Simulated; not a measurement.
# CH6Al2O: a spread of methods and bases, part 2 of 2

Gaussian basis; the settings change from run to run.

### 9 LC-wPBE/aug-cc-pVTZ

Set apart from the defaults: atoms shaken by 0.15 Å, a point charge of 2.00 e beside it.

in.yaml reads:

```yaml
crystal:
  periodic: [false, false, false]
  atoms:
    - {symbol: O, position_ang: [-0.718001, 0.621001, -0.798706]}
    - {symbol: C, position_ang: [-0.604913, 0.016973, 0.223862]}
    - {symbol: Al, position_ang: [0.053532, -1.892531, 0.293012]}
    - {symbol: Al, position_ang: [0.483087, 1.307468, 0.233781]}
    - {symbol: H, position_ang: [-0.383380, 0.300313, -1.855182]}
    - {symbol: H, position_ang: [-1.790251, -0.040656, 0.963133]}
    - {symbol: H, position_ang: [1.017135, -1.844867, -1.176646]}
    - {symbol: H, position_ang: [0.448650, -2.559061, 1.435023]}
    - {symbol: H, position_ang: [0.107083, 2.558147, 0.783808]}
    - {symbol: H, position_ang: [1.987251, 1.095870, -0.246163]}
basis:
  gaussian: {orbitals: aug-cc-pVTZ, point_charges: [{charge: 2.00, position_ang: [5.116, -0.469, -0.046]}]}
hamiltonian: {xc: {name: LC-wPBE}}
output: {forces: true}
```

Started as:

```console
$ dft run in.yaml --threads 2 --pin off --events-out ev --progress --plain --max-ram 4352MiB
```

The program printed:

```text
Functional definition: LC-wPBE
  name "LC-wPBE"
  cite "Vydrov & Scuseria, J. Chem. Phys. 125, 234109 (2006) doi:10.1063/1.2409292"
  cite "Heyd & Scuseria, J. Chem. Phys. 120, 7274 (2004) doi:10.1063/1.1668634"
  cite "Ernzerhof & Perdew, J. Chem. Phys. 109, 3313 (1998) doi:10.1063/1.476928"
  cite "Perdew, Burke & Ernzerhof, Phys. Rev. Lett. 77, 3865 (1996) doi:10.1103/PhysRevLett.77.3865"
  parent pbe
  parameter omega = 0.4/bohr
  exchange = pbe_x_sr(omega) + exact_x_lr(omega)
  correlation = pbe_c
1504 factors; their error is unknown
791 factors; integrals over basis functions are off by at most 3.1e-5 eV
mean field evaluation 1: about -16357.9851 eV, gradient 6.1e1 eV
mean field evaluation 2: about -16337.8998 eV, gradient 9.6e1 eV
mean field evaluation 4: about -16365.7760 eV, gradient 5.3e0 eV
mean field evaluation 8: about -16366.0957 eV, gradient 1.1e0 eV
mean field evaluation 16: about -16366.0916 eV, gradient 2.0e-2 eV
a density is far from that of the atoms, so the factors are made again for it
2003 factors; integrals over basis functions are off by at most 1.3e-3 eV
832 factors; integrals over basis functions are off by at most 3.1e-5 eV
mean field evaluation 32: about -16366.0914 eV, gradient 2.3e-5 eV
mean field -16366.09135718 eV, -601.4427640414 hartree, gradient 3.6e-5 eV, S^2 0.000000; 0 other end points of the search recorded, 0 dependent functions left out
the calculation of the forces begins
reference -16366.09135721 eV, -601.4427640424 hartree; 23, 23 occupied and 307, 307 virtual orbitals, 2003 factors
Total energy: -16366.09135721 eV, -601.4427640424 hartree
Atom 0 at    -0.718001     0.621001    -0.798706 Å, force    -1.621704     5.643499   -17.651069 eV/Å
Atom 1 at    -0.604913     0.016973     0.223862 Å, force    -6.063013   -12.955017    13.351710 eV/Å
Atom 2 at     0.053532    -1.892531     0.293012 Å, force     0.266226     3.009002    -3.974534 eV/Å
Atom 3 at     0.483087     1.307468     0.233781 Å, force     6.617016     3.458730     1.134214 eV/Å
Atom 4 at    -0.383380     0.300313    -1.855182 Å, force    -1.643081     0.562464     4.051402 eV/Å
Atom 5 at    -1.790251    -0.040656     0.963133 Å, force     3.520655     0.060139    -2.205237 eV/Å
Atom 6 at     1.017135    -1.844867    -1.176646 Å, force    -0.756192    -0.182686     0.846552 eV/Å
Atom 7 at     0.448650    -2.559061     1.435023 Å, force     0.830519    -2.022622     3.246818 eV/Å
Atom 8 at     0.107083     2.558147     0.783808 Å, force    -0.712984     2.721714     1.075131 eV/Å
Atom 9 at     1.987251     1.095870    -0.246163 Å, force     1.365980    -1.025522     0.360439 eV/Å
Dipole moment:    -3.090725    -0.417588    -0.165116 e Å
```

Run time: 27 s. Hardware: 2 threads of Arm Neoverse V2, shared host; peak memory 1.9 GiB.

Largest force 19.567 eV/Å, dipole 15.00 D.

### 10 BHLYP/cc-pVTZ

This run has charge +1, multiplicity 2, D4 dispersion, relativity set to none.

in.yaml reads:

```yaml
crystal:
  periodic: [false, false, false]
  atoms:
    - {symbol: O, position_ang: [-0.855280, 0.826362, -0.878470]}
    - {symbol: C, position_ang: [-0.759143, -0.108731, 0.315139]}
    - {symbol: Al, position_ang: [0.188682, -1.753340, 0.130031]}
    - {symbol: Al, position_ang: [0.504275, 1.418861, 0.348998]}
    - {symbol: H, position_ang: [-0.594958, 0.361374, -1.680821]}
    - {symbol: H, position_ang: [-1.655496, 0.052516, 0.907935]}
    - {symbol: H, position_ang: [0.851770, -2.017118, -1.293090]}
    - {symbol: H, position_ang: [0.349518, -2.715274, 1.376531]}
    - {symbol: H, position_ang: [0.124869, 2.776019, 1.062183]}
    - {symbol: H, position_ang: [1.928865, 1.108131, -0.285536]}
basis:
  gaussian: {orbitals: cc-pVTZ}
total_charge: 1
magnetization: {spin_polarized: true, initial_magnetization: 1}
hamiltonian: {xc: {name: BHLYP}, dispersion: d4, pseudopotentials: {relativity: none}}
```

Same command.

The program printed:

```text
Functional definition: BHLYP
  name "BHLYP"
  cite "Becke, J. Chem. Phys. 98, 1372 (1993) doi:10.1063/1.464304"
  cite "Becke, Phys. Rev. A 38, 3098 (1988) doi:10.1103/PhysRevA.38.3098"
  cite "Lee, Yang & Parr, Phys. Rev. B 37, 785 (1988) doi:10.1103/PhysRevB.37.785"
  parameter a = 0.5
  exchange = (1 - a)*b88_x + a*exact_x
  correlation = lyp_c
1350 factors; their error is unknown
mean field evaluation 1: about -16350.4084 eV, gradient 5.5e1 eV
mean field evaluation 2: about -16312.8719 eV, gradient 1.0e2 eV
mean field evaluation 4: about -16364.5071 eV, gradient 8.8e0 eV
mean field evaluation 8: about -16365.6030 eV, gradient 6.3e-1 eV
mean field evaluation 16: about -16365.7088 eV, gradient 1.6e-2 eV
mean field -16365.70883356 eV, -601.4287065574 hartree, gradient 3.1e-5 eV, S^2 0.757117; 0 other end points of the search recorded, 0 dependent functions left out
reference -16365.70904018 eV, -601.4287141504 hartree; 23, 22 occupied and 189, 190 virtual orbitals, 1350 factors
Total energy: -16365.93990753 eV, -601.4371983693 hartree
```

Run time: 7.5 s. Hardware: 2 threads of Arm Neoverse V2, shared host; peak memory 0.66 GiB.

⟨S²⟩ 0.757.

### 11 The runs in one table

```csv
level,charge,multiplicity,geometry,functions,energy (eV),time
r2SCAN50/cc-pVTZ,0,1,relaxed,212,-16371.805,8.5 s
PBE0/def2-mTZVP,0,1,"relaxed, point charge",105,-16366.094,2.1 s
PBEsol/def2-mTZVP,0,1,relaxed,105,-16325.807,0.85 s
B97M-V/def2-TZVPP,0,1,relaxed,230,-16372.935,19 s
SPW92/aug-pcseg-2,0,1,shaken,330,-16293.292,4.4 s
wB97/6-31++G**,0,1,relaxed,120,-16372.878,4.3 s
wB97X/def2-mTZVP,1,2,relaxed,105,-16365.494,5.5 s
LC-wPBE/aug-cc-pVTZ,0,1,"shaken, point charge",330,-16366.091,27 s
BHLYP/cc-pVTZ,1,2,relaxed,212,-16365.940,7.5 s
```

### 12 Outcome

This closing draws on all 2 parts.

| quantity | value |
| --- | --- |
| runs | 9 |
| quickest | PBEsol/def2-mTZVP, 0.85 s |
| slowest | LC-wPBE/aug-cc-pVTZ, 27 s |
| spread of total energies, same state and geometry | 47.1 eV |
| dipole, same state and geometry | 1.61 to 1.72 D |

In words: LC-wPBE/aug-cc-pVTZ took 32 times as long as PBEsol/def2-mTZVP. The jobs differ in tasks and options as well as level. Total energies at one charge and spin differ by 47 eV between levels, so only differences within one level mean anything. At the PBE0-D4/def2-TZVP geometry and in the same state, runs without warnings or point charges leave forces up to 0.71 eV/Å (r2SCAN50/cc-pVTZ), against 4.9 eV/Å where the atoms were moved.
